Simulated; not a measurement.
# Bi2Pd: one candidate structure

Aim: relax Bi2Pd from this start, structure reported for this formula (C2/m, No. 12), and see where it ends.

Program: an electronic-structure code. Level of theory: DFT PBE, scalar-relativistic, plane waves, PAW. These are calculated values, not measurements.

## Step 1: The system as given

The structure is monoclinic, space group C2/m (No. 12). Conventional cell: a = 12.740 Å, b = 4.250 Å, c = 5.665 Å, α = 90.00°, β = 102.58°, γ = 90.00°. Bi (site symmetry m) is surrounded by 4 Pd at 2.77 to 3.15 Å. Bi (site symmetry m) is surrounded by 3 Pd at 2.84 to 2.95 Å. Pd (site symmetry m) is surrounded by 7 Bi at 2.77 to 3.15 Å and 2 Pd at 2.92 Å.

Structure file:

```cif
data_structure
_symmetry_space_group_name_H-M 'P 1'
_symmetry_Int_Tables_number 1
_cell_length_a 6.7151
_cell_length_b 6.7151
_cell_length_c 5.6650
_cell_angle_alpha 101.924
_cell_angle_beta 101.924
_cell_angle_gamma 36.897
_cell_volume 149.68
loop_
_atom_site_label
_atom_site_type_symbol
_atom_site_fract_x
_atom_site_fract_y
_atom_site_fract_z
_atom_site_occupancy
Bi1 Bi 0.15600 0.15600 0.32100 1
Bi2 Bi 0.84400 0.84400 0.67900 1
Bi3 Bi 0.57600 0.57600 0.79600 1
Bi4 Bi 0.42400 0.42400 0.20400 1
Pd1 Pd 0.22600 0.22600 0.82000 1
Pd2 Pd 0.77400 0.77400 0.18000 1
```

## Step 2: Quick check of gap, pressure and forces

File input.yaml:

```yaml
crystal:
  lattice:
    - [6.37, -2.125, 0.0]
    - [6.37, 2.125, 0.0]
    - [-1.23385, 0.0, 5.529]
  atoms:
    - { symbol: Bi, position: [0.156, 0.156, 0.321] }
    - { symbol: Bi, position: [0.844, 0.844, 0.679] }
    - { symbol: Bi, position: [0.576, 0.576, 0.796] }
    - { symbol: Bi, position: [0.424, 0.424, 0.204] }
    - { symbol: Pd, position: [0.226, 0.226, 0.82] }
    - { symbol: Pd, position: [0.774, 0.774, 0.18] }
basis:
  ecutwfc: 420
kpoints:
  mp_grid: { grid: [4, 4, 4] }
hamiltonian:
  xc: pbe
scf:
  occupations: { method: gaussian, width: 0.1 }
  lower_state_search: "off"
output:
  forces: true
  stress: true
  eigenvalues: true
```

Started as:

```bash
> dft run input.yaml --threads 1 --pin off --max-ram 2560MiB --backend cpu --events-out ev --progress --plain --runs-dir out
```

The program printed (excerpt; [...] marks lines left out):

```text
Warning: RAYON_NUM_THREADS=1 ignored (pool sized by the plan → 1); use --threads N
[...]
Pseudopotentials: kind: paw
Pseudopotential: Bi, paw, valence charge 15, recommended cutoff 420 eV (normal), Bi.paw
Pseudopotential: Pd, paw, valence charge 18, recommended cutoff 420 eV (normal), Pd.paw
Functional definition: PBE
[...]
Crystal: 6 atoms, lattice volume = 149.684 Å³
Basis set: ecut = 420 eV, 2919 PW (Γ), exchange–correlation on 90×90×80 points (8 copies of the dense FFT grid, shifted against one another)
Bands: 58, of which v1, the nominal top of the filled ones, is band 48 counted from 1 (47 counted from 0)
Symmetry: 4 space group operations
Space group: C2/m (ITA 12), of the structure as read, at distance tolerance 5.3e-5 Å
[...]
SCF converged after 7 iterations
Free energy (F): -63533.242582 eV
[...]
E sigma→0 (E₀):  -63533.237865 eV
Entropy (-TS):   -0.009433 eV (-1.572 meV/atom)
Fermi energy:    13.872751 eV
[...]
--- Forces (eV/Å), atoms counted from 1 ---
  atom   1  Bi    -0.26141836     0.00000000    -0.18794177
  atom   2  Bi     0.26141836     0.00000000     0.18794177
  atom   3  Bi    -0.38136611     0.00000000    -0.10844301
  atom   4  Bi     0.38136611     0.00000000     0.10844301
  atom   5  Pd    -0.11696354     0.00000000     0.39446508
  atom   6  Pd     0.11696354     0.00000000    -0.39446508
[...]
--- Stress (GPa, compression-positive) ---
        3.652759       0.000000      -0.057654
        0.000000       4.147435       0.000000
       -0.057655       0.000000       5.030266
  P = ⅓ Tr σ = 4.2768 GPa (42.768 kbar)
--- Band table (eV; the first three rows and the last of 24) ---
[...]
```

Run time: 11 s. Hardware: 1 thread of Arm Neoverse V1, shared host; peak memory 0.48 GiB.

The probe gives pressure 4.3 GPa, largest force 0.41 eV/Å, gap on this mesh none (metal). With stress or forces this large, a rough relaxation on a coarse mesh goes ahead of the careful one.

(Part 1 of 4 ends here.)
